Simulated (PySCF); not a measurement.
# AlH2I (SMILES [H][Al]([H])[I]) at B3LYP/STO-3G

What is the vertical singlet–triplet gap of AlH2I at B3LYP/STO-3G? Input form: a Python script.

The results are computed with PySCF 2.14.0.

14 further runs of the same task are left out: 1 that didn't finish, 13 set aside as unsound or not needed.

**1. The structure to begin with**

AlH2I has 4 atoms, charge 0, and is taken as a singlet. As SMILES, `[H][Al]([H])[I]`. The shape comes from GFN2-xTB, which is rough for such elements, and wasn't checked as a minimum.

Bond lengths: Al1–I4 2.507 Å, Al1–H2 1.536 Å, Al1–H3 1.536 Å. Angles: H2–Al1–I4 121.9°, H3–Al1–I4 121.9°, H2–Al1–H3 116.2°.

**2. A single-point energy at B3LYP/STO-3G**

Input file input.py:

```python
# AlH2I
from pyscf import gto, dft

molecule = gto.M(
    atom='''
Al     0.214352     0.358349     0.002362
H      3.116480     0.409844     0.019974
H     -1.113332     2.939129    -0.042028
I     -2.217499    -3.707340     0.019691
''',
    max_memory=1860,
    verbose=4,
    unit='bohr',
    basis='sto-3g',
)

ks = dft.RKS(molecule, xc='b3lyp')
ks.conv_tol = 1e-10
ks.grids.level = 5
ks.kernel()
if not ks.converged:
    ks = ks.newton().run(ks.mo_coeff, ks.mo_occ)

etot = ks.e_tot
print('E = %.10f Eh' % etot)
```

The run is started by

```
$ OMP_NUM_THREADS=1 python input.py
```

The program printed:

```text
PySCF version 2.14.0

[INPUT] num. atoms = 4
[INPUT] num. electrons = 68
[INPUT] charge = 0
[INPUT] spin (= nelec alpha-beta = 2S) = 0
[INPUT] symmetry False subgroup None
[INPUT] Mole.unit = bohr
[INPUT] Symbol           X                Y                Z      unit          X                Y                Z       unit  Magmom
[INPUT]  1 Al     0.113430193515   0.189630124356   0.001249916572 AA    0.214352000000   0.358349000000   0.002362000000 Bohr   0.0
[INPUT]  2 H      1.649170194288   0.216880104832   0.010569785611 AA    3.116480000000   0.409844000000   0.019974000000 Bohr   0.0
[INPUT]  3 H     -0.589149922588   1.555320086754  -0.022240259821 AA   -1.113332000000   2.939129000000  -0.042028000000 Bohr   0.0
[INPUT]  4 I     -1.173449936038  -1.961839841132   0.010420028460 AA   -2.217499000000  -3.707340000000   0.019691000000 Bohr   0.0

nuclear repulsion = 170.326960126342
number of shells = 18
number of NR pGTOs = 114
number of NR cGTOs = 38
basis = sto-3g
ecp = {}

******** <class 'pyscf.dft.rks.RKS'> ********
method = RKS
initial guess = minao
damping factor = 0
level_shift factor = 0
DIIS = <class 'pyscf.scf.diis.CDIIS'>
diis_start_cycle = 1
diis_space = 8
diis_damp = 0
SCF conv_tol = 1e-10
SCF conv_tol_grad = None
SCF max_cycles = 50
direct_scf = True
direct_scf_tol = 1e-13
XC library pyscf.dft.libxc version 7.0.0
    S. Lehtola, C. Steigemann, M. J.T. Oliveira, and M. A.L. Marques.,  SoftwareX 7, 1–5 (2018)
XC functionals = b3lyp
    P. J. Stephens, F. J. Devlin, C. F. Chabalowski, and M. J. Frisch.,  J. Phys. Chem. 98, 11623 (1994)
radial grids:
    Treutler-Ahlrichs [JCP 102, 346 (1995); DOI:10.1063/1.469408] (M4) radial grids

becke partition: Becke, JCP 88, 2547 (1988); DOI:10.1063/1.454033
pruning grids: <function nwchem_prune>
grids dens level: 5
symmetrized grids: False
atomic radii adjust function: <function treutler_atomic_radii_adjust>
small_rho_cutoff = 0
Set gradient conv threshold to 1e-05
Initial guess from minao.
tot grids = 136952
init E= -7071.72073488368
  HOMO = -0.440346427066557  LUMO = -0.127294623414075  gap/eV = 8.51857
cycle= 1 E= -7093.52457547899  delta_E= -21.8  |g|= 0.326  |ddm|= 2.04
  HOMO = -0.102976706756296  LUMO = 0.0292276925127255  gap/eV = 3.59746
cycle= 2 E= -7093.53899812857  delta_E= -0.0144  |g|= 0.336  |ddm|=  1.8
  HOMO = -0.1571234233157  LUMO = 0.105240077910643  gap/eV = 7.13927
cycle= 3 E= -7093.59867765222  delta_E= -0.0597  |g|= 0.0122  |ddm|= 0.857
  HOMO = -0.15854674920305  LUMO = 0.104302388501268  gap/eV = 7.15249
cycle= 4 E= -7093.59877460351  delta_E= -9.7e-05  |g|= 0.0011  |ddm|= 0.0361
  HOMO = -0.158161830797676  LUMO = 0.104561501196365  gap/eV = 7.14907
cycle= 5 E= -7093.59877543741  delta_E= -8.34e-07  |g|= 0.000358  |ddm|= 0.00412
  HOMO = -0.158267859263835  LUMO = 0.104545852833641  gap/eV = 7.15153
cycle= 6 E= -7093.59877551396  delta_E= -7.66e-08  |g|= 3.25e-05  |ddm|= 0.00101
  HOMO = -0.158249201473591  LUMO = 0.104535239053829  gap/eV = 7.15073
cycle= 7 E= -7093.59877551488  delta_E= -9.22e-10  |g|= 9.34e-07  |ddm|= 0.000135
  HOMO = -0.158249141903081  LUMO = 0.104535612351501  gap/eV = 7.15074
cycle= 8 E= -7093.59877551491  delta_E= -2.18e-11  |g|= 6.93e-08  |ddm|= 3.33e-06
  HOMO = -0.158249124562455  LUMO = 0.104535568998132  gap/eV = 7.15074
Extra cycle  E= -7093.5987755149  delta_E= 7.28e-12  |g|= 3.67e-08  |ddm|= 3.57e-07
converged SCF energy = -7093.5987755149
E = -7093.5987755149 Eh
```

Wall time 3.3 s (1 thread of Arm Neoverse V1, shared host); peak memory 0.25 GiB.

**3. The triplet at the same level**

Input file calc.py:

```python
from pyscf import gto, dft

system = gto.M(
    atom='''
Al     0.214352     0.358349     0.002362
H      3.116480     0.409844     0.019974
H     -1.113332     2.939129    -0.042028
I     -2.217499    -3.707340     0.019691
''',
    spin=2,
    basis='sto-3g',
    verbose=3,
    max_memory=1860,
    unit='bohr',
)

mf = dft.UKS(system, xc='b3lyp')
mf.conv_tol = 1e-10
mf.grids.level = 5
mf.kernel()
if not mf.converged:
    mf = mf.newton().run(mf.mo_coeff, mf.mo_occ)

e_final = mf.e_tot
print(f'total energy: {e_final:.8f} hartree')
```

The run is started by

```
$ OMP_NUM_THREADS=1 python calc.py
```

The program printed:

```text
WARN: HOMO -0.12729462341408 >= LUMO -0.440346427066527

WARN: HOMO 0.0515635219111345 >= LUMO -0.0296966910542941

WARN: HOMO 0.0913062072620371 >= LUMO -0.0966661267102611

WARN: HOMO 0.096896127537513 >= LUMO -0.134383726373812

WARN: HOMO 0.0985693767289902 >= LUMO -0.136883074110958

WARN: HOMO 0.0849998365922582 >= LUMO -0.13895845628241

WARN: HOMO 0.0823156434876174 >= LUMO -0.140459124315582

WARN: HOMO 0.0816224778182027 >= LUMO -0.140422623191989

WARN: HOMO 0.0811184790138532 >= LUMO -0.140295945263969

WARN: HOMO 0.0811385662908465 >= LUMO -0.140297260199964

WARN: HOMO 0.0811865551328371 >= LUMO -0.140310408119976

WARN: HOMO 0.0811854484594652 >= LUMO -0.140311952083079

WARN: HOMO 0.0811840311365473 >= LUMO -0.140311535262725

WARN: HOMO 0.0811840070732698 >= LUMO -0.140311559587057

converged SCF energy = -7093.34820865485  <S^2> = 2.0014086  2S+1 = 3.0009389
total energy: -7093.34820865 hartree
```

Run time: 7.8 s. Hardware: 1 thread of Arm Neoverse V1, shared host; peak memory 0.25 GiB.

**4. Outcome**

Level: B3LYP/STO-3G.

| quantity | value |
| --- | --- |
| singlet: total energy | -7093.59878 Eh |
| singlet: dipole moment | 2.48 D |
| singlet: HOMO energy | -4.31 eV |
| singlet: LUMO energy | 2.84 eV |
| singlet: HOMO–LUMO gap | 7.15 eV |
| triplet: total energy | -7093.34821 Eh |
| triplet: dipole moment | 0.32 D |
| triplet: ⟨S²⟩ | 2.001 |
| vertical energy of the triplet above the singlet | 6.818 eV |

At this shape the triplet lies 6.82 eV (658 kJ/mol) above the singlet. In a minimal basis such a difference can be off by several eV, whatever the method. Mulliken charges (singlet) run from -0.32 on I4 to +0.75 on Al1. Relativity is left out (singlet) although the molecule holds a heavy atom. Mulliken charges (triplet) run from -0.14 on H2 to +0.34 on Al1. Relativity is left out (triplet) although the molecule holds a heavy atom.
